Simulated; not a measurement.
# Ni3Pt: magnetic states, part 2 of 4

The task, for Ni3Pt: find which magnetic order is lowest, then compute exchange couplings.

DFT PBE, scalar-relativistic, plane waves, PAW.

## Step 4: Relaxation, start: ferromagnetic

input.yaml reads:

```yaml
crystal:
  lattice:
    - [3.62456679, 0.0, 0.0]
    - [0.0, 3.62456679, 0.0]
    - [0.0, 0.0, 3.62456679]
  atoms:
    - { symbol: Ni, position: [0.5, 0.0, 0.5], spin: 2.0 }
    - { symbol: Ni, position: [0.0, 0.5, 0.5], spin: 2.0 }
    - { symbol: Ni, position: [0.5, 0.5, 0.0], spin: 2.0 }
    - { symbol: Pt, position: [0.0, 0.0, 0.0], spin: 1.0 }
basis:
  ecutwfc: 420
kpoints:
  mp_grid: { grid: [12, 12, 12] }
hamiltonian:
  xc: pbe
scf:
  occupations: { method: gaussian, width: 0.1 }
  lower_state_search: "off"
output:
  forces: true
  stress: true
  eigenvalues: true
  populations: true
magnetization:
  spin_polarized: true
relax:
  adjacent_minimum: "off"
  f_tol: 0.01
  max_steps: 60
  cell: { stress_tol: 0.05 }
```

What it wrote:

```text
Warning: RAYON_NUM_THREADS=2 ignored (pool sized by the plan → 2); use --threads N
Engine: dft, aarch64-unknown-linux-gnu
Pseudopotentials: kind: paw
Pseudopotential: Ni, paw, valence charge 18, recommended cutoff 420 eV (normal), Ni.paw
Pseudopotential: Pt, paw, valence charge 18, recommended cutoff 420 eV (normal), Pt.paw
Functional definition: PBE
  parameter kappa = 0.804
  parameter beta = 0.06672455060314922
  exchange = pbe_x(kappa = kappa, mu = beta*pi^2/3)
  correlation = pbe_c(beta = beta)
Crystal: 4 atoms, lattice volume = 47.618 Å³
Basis set: ecut = 420 eV, 925 PW (Γ), exchange–correlation on 50×50×50 points (8 copies of the dense FFT grid, shifted against one another)
Bands: 48, of which v1, the nominal top of the filled ones, is band 36 counted from 1 (35 counted from 0)
Symmetry: 48 space group operations
Space group: Pm-3m (ITA 221), of the structure as read, at distance tolerance 3.6e-5 Å
Magnetic group: BNS 221.92 (UNI 1594), of the structure as read, at distance tolerance 3.6e-5 Å
k-points: 84 of 1728
Non-local potential: Ni, projectors of the file, l = 0: 3, l = 1: 2, l = 2: 3, l = 3: 1
Non-local potential: Pt, projectors of the file, l = 0: 3, l = 1: 2, l = 2: 2, l = 3: 1
PAW form: soft (Blöchl's): semilocal exchange-correlation on the pseudo side does not see the compensation charge
PAW one-centre angular grid: Ni, 590 points (default); XC on 64 Gauss nodes
PAW one-centre angular grid: Pt, 590 points (default); XC on 64 Gauss nodes
Initial density: superposition of atomic densities (chi_scale 0.1, normalization cell)
Starting moments: Σ|m| = 7 μB on 4 of 4 sites
Initial wavefunctions: pseudopotential atomic-orbital guess
Functional: x = pbe(κ = 0.804, μ = 0.2195149727645171), c = pbe(β = 0.06672455060314922)
SCF iter   1: F=—  HF=-30045.452772 eV  |F-HF|=—  |Δ(HF+E_count)|=         —  Δρ=2.56e-1 (↑1.14e-1 ↓2.56e-1)  dr2=4.28e1  dr2_m=1.00e1  M=2.475 μB ∫|m|=2.584 μB  β_m=0.30  ethr=3.10e-3  ⟨swp⟩=6.6  Hψ=27504  notcnv=0  defer=36
preconditioner: auto → Kerker (q_TF=auto, 2.923 Å⁻¹)  [metal: Δε(μ)=0.011 eV  Ē_g=11.845 eV  σ=0.100 eV  W_gap=0.06  n_scr=18 (ndim 8)  ℏωp=34.0 eV  f_vac=0.000  D(μ)=5.48/eV (n_scr^D=80)]
spin=Collinear: Kerker preconditioning applied to the charge; magnetization (m = ρ↑ − ρ↓) channel mixes plain (no charge-response kernel on spin).
SCF iter   2: F=—  HF=-30042.705958 eV  |F-HF|=—  |Δ(HF+E_count)|=    2.75e0  Δρ=9.67e-2 (↑9.67e-2 ↓3.30e-2)  dr2=2.32e0  dr2_m=1.18e0  M=3.352 μB ∫|m|=3.541 μB  β_m=0.30  ethr=3.10e-3  ⟨swp⟩=3.2  Hψ=16396  notcnv=0  defer=827
SCF iter   3: F=—  HF=-30042.301176 eV  |F-HF|=—  |Δ(HF+E_count)|=   4.05e-1  Δρ=5.93e-2 (↑5.12e-2 ↓5.93e-2)  dr2=7.78e-1  dr2_m=1.23e0  M=2.971 μB ∫|m|=3.198 μB  β_m=0.30  ethr=3.10e-3  ⟨swp⟩=2.3  Hψ=12961  notcnv=0  defer=820
SCF iter   4: F=—  HF=-30042.303929 eV  |F-HF|=—  |Δ(HF+E_count)|=   2.75e-3  Δρ=4.22e-2 (↑3.56e-2 ↓4.22e-2)  dr2=7.48e-2  dr2_m=6.41e-1  M=2.875 μB ∫|m|=3.132 μB  β_m=0.30  ethr=1.08e-3  ⟨swp⟩=2.0  Hψ=9237  notcnv=0  defer=820
SCF iter   5: F=—  HF=-30042.409392 eV  |F-HF|=—  |Δ(HF+E_count)|=   1.05e-1  Δρ=3.36e-2 (↑3.36e-2 ↓2.15e-2)  dr2=3.60e-1  dr2_m=2.77e-1  M=2.849 μB ∫|m|=3.134 μB  β_m=0.30  ethr=1.04e-4  ⟨swp⟩=2.0  Hψ=15292  notcnv=0  defer=820
SCF iter   6: F=—  HF=-30042.400627 eV  |F-HF|=—  |Δ(HF+E_count)|=   8.77e-3  Δρ=2.33e-2 (↑2.33e-2 ↓2.13e-2)  dr2=6.29e-3  dr2_m=2.16e-1  M=2.770 μB ∫|m|=3.054 μB  β_m=0.30  ethr=1.04e-4  ⟨swp⟩=2.1  Hψ=11708  notcnv=0  defer=817
Mixer restart at iter 6: flushing history
spin-set hold released at iteration 6 (site moments contracting): the magnetisation degrees of freedom join the quasi-Newton model from the next iteration; the mixer history was flushed
SCF iter   7: F=—  HF=-30042.419601 eV  |F-HF|=—  |Δ(HF+E_count)|=   1.90e-2  Δρ=1.86e-2 (↑1.77e-2 ↓1.86e-2)  dr2=5.91e-4  dr2_m=1.43e-1  M=2.715 μB ∫|m|=3.003 μB  β_m=0.58  ethr=8.74e-6  ⟨swp⟩=1.3  Hψ=8694  notcnv=0  defer=814
SCF iter   8: F=—  HF=-30042.464583 eV  |F-HF|=—  |Δ(HF+E_count)|=   4.50e-2  Δρ=1.03e-2 (↑1.03e-2 ↓8.55e-3)  dr2=1.11e-1  dr2_m=1.10e-3  M=2.589 μB ∫|m|=2.879 μB  β_m=0.48  ethr=8.21e-7  ⟨swp⟩=3.2  Hψ=17687  notcnv=0  defer=814
SCF iter   9: F=—  HF=-30042.450744 eV  |F-HF|=—  |Δ(HF+E_count)|=   1.38e-2  Δρ=4.81e-3 (↑1.54e-3 ↓4.81e-3)  dr2=6.56e-3  dr2_m=4.03e-3  M=2.465 μB ∫|m|=2.761 μB  β_m=0.62  ethr=8.21e-7  ⟨swp⟩=3.1  Hψ=17231  notcnv=0  defer=829
SCF iter  10: F=—  HF=-30042.450750 eV  |F-HF|=—  |Δ(HF+E_count)|=   6.80e-6  Δρ=9.54e-4 (↑4.96e-4 ↓9.54e-4)  dr2=3.12e-4  dr2_m=1.72e-4  M=2.432 μB ∫|m|=2.715 μB  β_m=0.81  ethr=8.21e-7  ⟨swp⟩=2.1  Hψ=12356  notcnv=0  defer=829
SCF iter  11: F=—  HF=-30042.450932 eV  |F-HF|=—  |Δ(HF+E_count)|=   1.81e-4  Δρ=4.17e-4 (↑3.79e-4 ↓4.17e-4)  dr2=1.38e-4  dr2_m=6.98e-6  M=2.433 μB ∫|m|=2.706 μB  β_m=0.81  ethr=4.33e-7  ⟨swp⟩=2.0  Hψ=10659  notcnv=0  defer=829
SCF iter  12: F=—  HF=-30042.450926 eV  |F-HF|=—  |Δ(HF+E_count)|=   5.52e-6  Δρ=1.66e-4 (↑1.11e-4 ↓1.66e-4)  dr2=1.84e-5  dr2_m=1.45e-6  M=2.430 μB ∫|m|=2.702 μB  β_m=0.90  ethr=1.92e-7  ⟨swp⟩=1.5  Hψ=8413  notcnv=0  defer=829
SCF iter  13: F=—  HF=-30042.450922 eV  |F-HF|=—  |Δ(HF+E_count)|=   4.05e-6  Δρ=4.29e-5 (↑1.26e-5 ↓4.29e-5)  dr2=9.15e-7  dr2_m=2.28e-7  M=2.429 μB ∫|m|=2.699 μB  β_m=0.95  ethr=2.56e-8  ⟨swp⟩=2.1  Hψ=9496  notcnv=0  defer=829
SCF iter  14: F=—  HF=-30042.450922 eV  |F-HF|=—  |Δ(HF+E_count)|=   5.27e-8  Δρ=2.66e-5 (↑1.07e-5 ↓2.66e-5)  dr2=5.26e-7  dr2_m=3.39e-8  M=2.429 μB ∫|m|=2.699 μB  β_m=0.93  ethr=1.27e-9  ⟨swp⟩=1.4  Hψ=8030  notcnv=0  defer=829
SCF iter  15: F=-30042.450922 eV  HF=-30042.450922 eV  |F-HF|=1.89e-9  |Δ(HF+E_count)|=   6.41e-8  Δρ=2.80e-6 (↑8.73e-7 ↓2.80e-6)  dr2=4.60e-9  dr2_m=7.31e-10  M=2.429 μB ∫|m|=2.699 μB  ethr=1.39e-10  ⟨swp⟩=8.8  Hψ=38458  notcnv=0
SCF 1 converged in 15 iterations: F = -30042.450922 eV  dr2 = 4.60e-9
relax step   1: F+E_penalty+E_count = -30042.45092237 eV  Δ(F+E_penalty+E_count) = +0.000e0 eV  max|allowed force component| = 5.759e-29 eV/Å  Δτ_max = 0.0000 Å  P = +5.669 GPa  Ω = 47.618 Å³  (15 SCF iters, dr2 threshold 1.00e-7 eV, accepted)
[... 17 lines left out ...]
relax step   2: F+E_penalty+E_count = -30042.47127900 eV  Δ(F+E_penalty+E_count) = -2.036e-2 eV  max|allowed force component| = 1.735e-29 eV/Å  Δτ_max = 0.0000 Å  P = +1.116 GPa  Ω = 48.612 Å³  energy of the carried Pulay correction = -4.311e-4 eV  (8 SCF iters, dr2 threshold 4.00e-7 eV, accepted)
[... 12 lines left out ...]
relax step   3: F+E_penalty+E_count = -30042.47207688 eV  Δ(F+E_penalty+E_count) = -7.979e-4 eV  max|allowed force component| = 2.741e-29 eV/Å  Δτ_max = 0.0000 Å  P = +0.050 GPa  Ω = 48.862 Å³  energy of the carried Pulay correction = -5.380e-4 eV  (7 SCF iters, dr2 threshold 4.00e-7 eV, accepted)
[... 16 lines left out ...]
relax step   4: F+E_penalty+E_count = -30042.47254776 eV  Δ(F+E_penalty+E_count) = -4.709e-4 eV  max|allowed force component| = 8.152e-30 eV/Å  Δτ_max = 0.0000 Å  P = +0.033 GPa  Ω = 48.862 Å³  stress off target by 3.29e-2 GPa  SCF on the basis re-selected at this cell (its energy is not comparable with the rows above)  (11 SCF iters)
basis re-selected at this cell: Δ(F+E_penalty+E_count) = -4.709e-4 eV, ΔP = -0.017 GPa vs the last step (what re-selecting the basis moved, of the pressure what is left beyond the Pulay correction that the steps carried, after the strain that the cell walked since its last selection, with what the two solves' SCF thresholds leave and, on support functions, any second-order correction that the steps lacked; it is no measure of the basis error at this ecutwfc). This SCF's stress stands 3.29e-2 GPa from its target on what of the cell is left free (relax.cell.stress_tol is 5.00e-2 GPa) and its largest allowed force component is 8.15e-30 eV/Å (relax.f_tol is 1.00e-2 eV/Å): within both
SCF converged after 11 iterations
Magnetization: 2.5158 μB (37.2579 up, 34.7421 down)
Absolute magnetization: 2.8018 μB (∫|ρ↑−ρ↓|, with the PAW one-centre terms)
Spin contamination: 0.0296 ħ² per cell (⟨S²⟩ above its minimum at these occupations)
Per-site moments (μB) at R_I (Å): [(0.7578605090362952, 1.0663505912216522), (0.7578605090362959, 1.0663505912216522), (0.7578605090362961, 1.0663505912216522), (0.35979914943000174, 1.0663505912216522)]
Free energy (F): -30042.472548 eV
Harris-Foulkes:  -30042.472548 eV  (|F-HF|=7.28e-12)
Internal energy: -30042.438019 eV  (E = F + TS)
E sigma→0 (E₀):  -30042.455283 eV
Entropy (-TS):   -0.034529 eV (-8.632 meV/atom)
Fermi energy:    19.265350 eV
--- Per-component energies (eV) ---
  E_band       = -993.467638
  E_kinetic    = 1482.725888
  E_local      = -12056.525698  (includes V_loc(G=0)·N_el)
  E_nonlocal   = 2110.220184
  E_hartree    = 4985.027143
  E_xc         = -515.708315
  E_vxc        = -630.244063  (∫ρ·V_xc dr)
  E_paw        = -14346.126848  (= ΣΔE_a)
  E_vpaw       = -1869.699802  (= ΣTr[D̂ρ^β])
  E_aug_tail   = 0.001584  (compensation charges beyond the density's cutoff)
  E_ewald      = -11702.051957
  E_smearing   = -0.034529  (= −TS)
  E_closure    = -0.000000  (closes the sum)
  Σ components = -30042.472548   (vs F -30042.472548, Δ=0.00e0)
--- Forces (eV/Å), atoms counted from 1 ---
  atom   1  Ni    -0.00000000    -0.00000000     0.00000000
  atom   2  Ni     0.00000000     0.00000000     0.00000000
  atom   3  Ni    -0.00000000     0.00000000     0.00000000
  atom   4  Pt    -0.00000000    -0.00000000    -0.00000000
  max |Σ_I F_I| component: 1.60e-29 eV/Å
--- Stress (GPa, compression-positive) ---
        0.032919       0.000000      -0.000000
        0.000000       0.032919       0.000000
       -0.000000       0.000000       0.032919
  P = ⅓ Tr σ = 0.0329 GPa (0.329 kbar)
--- Band table (eV; the first three rows and the last of 168) ---
  k-point 0 ↑: bands = ["-84.3722", "-84.3525", "-84.3525", "-79.3131", "-44.7961", "-44.7961", "-44.7961", "-44.7549", "-44.7549", "-44.7549", "-44.6830", "-44.6830", "-44.6830", "-33.5518", "-33.5518", "-33.5518", "9.9167", "13.3996", "13.3996", "14.2856", "14.2856", "14.2856", "14.9144", "16.7069", "16.7069", "16.7069", "17.9169", "17.9169", "18.5230", "18.5895", "18.5895", "18.5895", "18.9076", "18.9076", "19.2478", "19.2478", "19.2478", "21.4149", "21.4149", "21.4149", "27.2397", "29.2196", "29.2196", "31.5710", "31.5710", "31.5710", "33.9458", "33.9458"]
[... 3 lines left out ...]
--- Relaxed structure (3 steps of the walk, 3 accepted, 1 SCFs on fresh bases) ---
  F+E_penalty+E_count = -30042.47254776 eV   max|allowed force component| = 8.152e-30 eV/Å   (the final SCF, on the basis selected at the relaxed cell)
  cell:  # Å, volume = 48.8622 Å³
    - [3.6558726505460086, 6.9012489673875946e-34, -4.49383653690355e-34]
    - [6.9012489673875946e-34, 3.6558726505460086, 0.0]
    - [-4.49383653690355e-34, 0.0, 3.6558726505460086]
  atoms:
    - { symbol: Ni, position: [0.5, 1.2799555478174023e-36, 0.5] }
    - { symbol: Ni, position: [-2.9058450274383424e-36, 0.5, 0.5] }
    - { symbol: Ni, position: [0.5, 0.5, -5.534942909404758e-37] }
    - { symbol: Pt, position: [-1.3837357272552249e-37, -9.34021615965881e-37, -8.809502188784725e-49] }
--- Löwdin populations: 4 sites ---
  site symbol       q [e]    m [muB]
     0     Ni     17.6983     0.7375
     1     Ni     17.6983     0.7375
     2     Ni     17.6983     0.7375
     3     Pt     18.0997     0.4038
  spilling = 0.011187 (of n_electrons = 72.000000)
```

Wall time 1.8 min (2 threads of an Arm CPU, shared host); peak memory 0.65 GiB.

The steps of the relaxation:

| step | E - E(step 1) (eV/cell) | largest force component (eV/Å) | pressure (GPa) | volume (Å³) |
| --- | --- | --- | --- | --- |
| 1 | 0.0000 | 0.0000 | 5.67 | 47.62 |
| 2 | -0.0204 | 0.0000 | 1.12 | 48.61 |
| 3 | -0.0212 | 0.0000 | 0.05 | 48.86 |
| 4 | -0.0216 | 0.0000 | 0.03 | 48.86 |

Step 1 is the start. Step 4 repeats the geometry before it on a plane-wave basis chosen anew for that cell, so its energy need not be comparable with the rows above.

|  | before | after | change |
| --- | --- | --- | --- |
| a (Å) | 3.625 | 3.656 | +0.9 % |
| b (Å) | 3.625 | 3.656 | +0.9 % |
| c (Å) | 3.625 | 3.656 | +0.9 % |
| volume (Å³/atom) | 11.90 | 12.22 | +2.6 % |
| shortest distance (Å) | 2.563 | 2.585 | +0.9 % |
| space group (0.01 Å) | Pm-3m | Pm-3m | same |

Forces and stress were held to the start's 48 operations: a distortion of lower symmetry was not tested.

This run gives -7510.6138 eV/atom at zero smearing, volume 12.22 Å³/atom and no gap on the mesh. Site moments in spheres: Ni +0.76 (×3), Pt +0.36 μB; cell moment 2.52 μB.

[end of part 2 of 4]
